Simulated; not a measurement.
# BeBH (singlet): trial inputs and their diagnosis at distance B1–H3 = 1.342 Å

4 inputs are run for BeBH (singlet) as typed; the log has to tell whether the result can be used and what must change.

Method: the settings change from run to run; program: unnamed code, Gaussian basis.

19 further runs of the same task are left out: 14 that didn't finish, 5 set aside as unsound or not needed. Runs told in other sessions of the task aren't counted.

## 1. The geometry

The geometry derives from a PBE0/def2-TZVP stationary point (not a proven minimum). One bond is set to the value named and the two fragments are kept rigid.

3 atoms, charge 0, spin multiplicity 1.

Atoms are counted from 1 here; the program's logs count them from 0.

Bond lengths: B1–Be2 1.916 Å, B1–H3 1.342 Å. Angles: Be2–B1–H3 119.4°.

## 2. Attempt 1

Contents of in.yaml:

```yaml
crystal:
  periodic: [false, false, false]
  atoms:
    - {symbol: B, position_ang: [0.000000, -0.173115, 0.780279]}
    - {symbol: Be, position_ang: [0.000000, 0.108474, -1.115334]}
    - {symbol: H, position_ang: [0.000000, 0.886918, 1.603258]}
basis:
  gaussian: {orbitals: def2-SVP}
correlation: {active_space: {window: {electrons: 2, orbitals: 2}, places: [1, 2]}}
```

Launch:

```bash
dft run in.yaml --threads 1 --pin off --events-out ev --progress --plain --max-ram 2393MiB
```

Standard output:

```text
Error: invalid value for `correlation.active_space`: name one of window, places and ras
```

Wall time 0.03 s (1 thread of AMD EPYC 7B13, shared host).

Diagnosis: The run was refused. The active space is defined twice. Fix: keep one definition.

## 3. Attempt 2

Contents of in.yaml:

```yaml
crystal:
  periodic: [false, false, false]
  atoms:
    - {symbol: B, position_ang: [0.000000, -0.173115, 0.780279]}
    - {symbol: Be, position_ang: [0.000000, 0.108474, -1.115334]}
    - {symbol: H, position_ang: [0.000000, 0.886918, 1.603258]}
basis:
  gaussian: {orbitals: 6-31G, point_charges: [{charge: -1.00, position_ang: [4.121, 0.544, -0.717]}]}
correlation: {method: sc_nevpt2, electrons: outside_noble_gas, active_space: {window: {electrons: 12, orbitals: 14}}}
accuracy: high
```

Same command.

Standard output:

```text
Functional definition: HF
  name "HF"
  cite "Fock, Z. Phys. 61, 126 (1930) doi:10.1007/BF01340294"
  parent pbe
  exchange = exact_x
  correlation = 0
478 factors; integrals over basis functions are off by at most 4.9e-9 eV
mean field evaluation 1: about -1079.2172 eV, gradient 7.8e0 eV
mean field evaluation 2: about -1079.2162 eV, gradient 7.8e0 eV
mean field evaluation 4: about -1079.7806 eV, gradient 1.2e0 eV
mean field evaluation 8: about -1079.8087 eV, gradient 5.5e-3 eV
mean field evaluation 16: about -1062.1691 eV, gradient 1.3e1 eV
mean field -1079.80870808 eV, -39.6822381015 hartree, gradient 1.7e-8 eV, S^2 0.000000; 1 other end points of the search recorded, 0 dependent functions left out; unrestricted orbitals would lower it
reference -1079.80870808 eV, -39.6822381015 hartree; 5, 5 occupied and 15, 15 virtual orbitals, 478 factors
Error: 12 electrons in 14 orbitals form no window around the highest filled level of the reference
```

Run time: 0.18 s. Hardware: 1 thread of AMD EPYC 7B13, shared host.

What is wrong: The run stopped with an error. The active window can't be built from these electrons and orbitals. Cure: choose counts that fit the spin, the electrons and the basis.

## 4. Attempt 3

Contents of in.yaml:

```yaml
crystal:
  periodic: [false, false, false]
  atoms:
    - {symbol: B, position_ang: [0.000000, -0.173115, 0.780279]}
    - {symbol: Be, position_ang: [0.000000, 0.108474, -1.115334]}
    - {symbol: H, position_ang: [0.000000, 0.886918, 1.603258]}
basis:
  gaussian: {orbitals: aug-cc-pVDZ}
magnetization: {spin_polarized: false}
correlation: {method: sc_nevpt2, electrons: outside_noble_gas}
scf: {lower_state_search: light}
```

The command is unchanged.

Standard output:

```text
Error: this correlation method needs an active space: name one as the reference
```

Run time: 0.03 s. Hardware: 1 thread of AMD EPYC 7B13, shared host.

What is wrong: The run was refused. This method needs an active space and has none. Cure: add an active_space block.

## 5. Attempt 4

Contents of in.yaml:

```yaml
crystal:
  periodic: [false, false, false]
  atoms:
    - {symbol: B, position_ang: [0.000000, -0.173115, 0.780279]}
    - {symbol: Be, position_ang: [0.000000, 0.108474, -1.115334]}
    - {symbol: H, position_ang: [0.000000, 0.886918, 1.603258]}
basis:
  gaussian: {orbitals: def2-TZVP}
magnetization: {spin_polarized: false, initial_magnetization: 1}
correlation: {method: bccd_t, electrons: outside_noble_gas}
accuracy: high
```

The command is unchanged.

Standard output:

```text
Error: a molecule whose nuclei and cores have a total charge of 10 cannot have a net charge of 0 together with 1 unpaired electrons
```

Wall time 0.03 s (1 thread of AMD EPYC 7B13, shared host).

What is wrong: The run was refused. The number of unpaired electrons doesn't fit the electron count. Fix: make charge and initial_magnetization agree.

## 6. Summary

```tsv
attempt	level	ended	cause	time
1	CASSCF(2,2)/def2-SVP	refused	the active space is defined twice	0.03 s
2	NEVPT2(12,14)/6-31G	stopped by an error	the active window can't be built from these electrons and orbitals	0.18 s
3	'sc_nevpt2'/aug-cc-pVDZ	refused	this method needs an active space and has none	0.03 s
4	BCCD(T) on ROHF/def2-TZVP	refused	the number of unpaired electrons doesn't fit the electron count	0.03 s
```

3 refused, 1 stopped by an error.
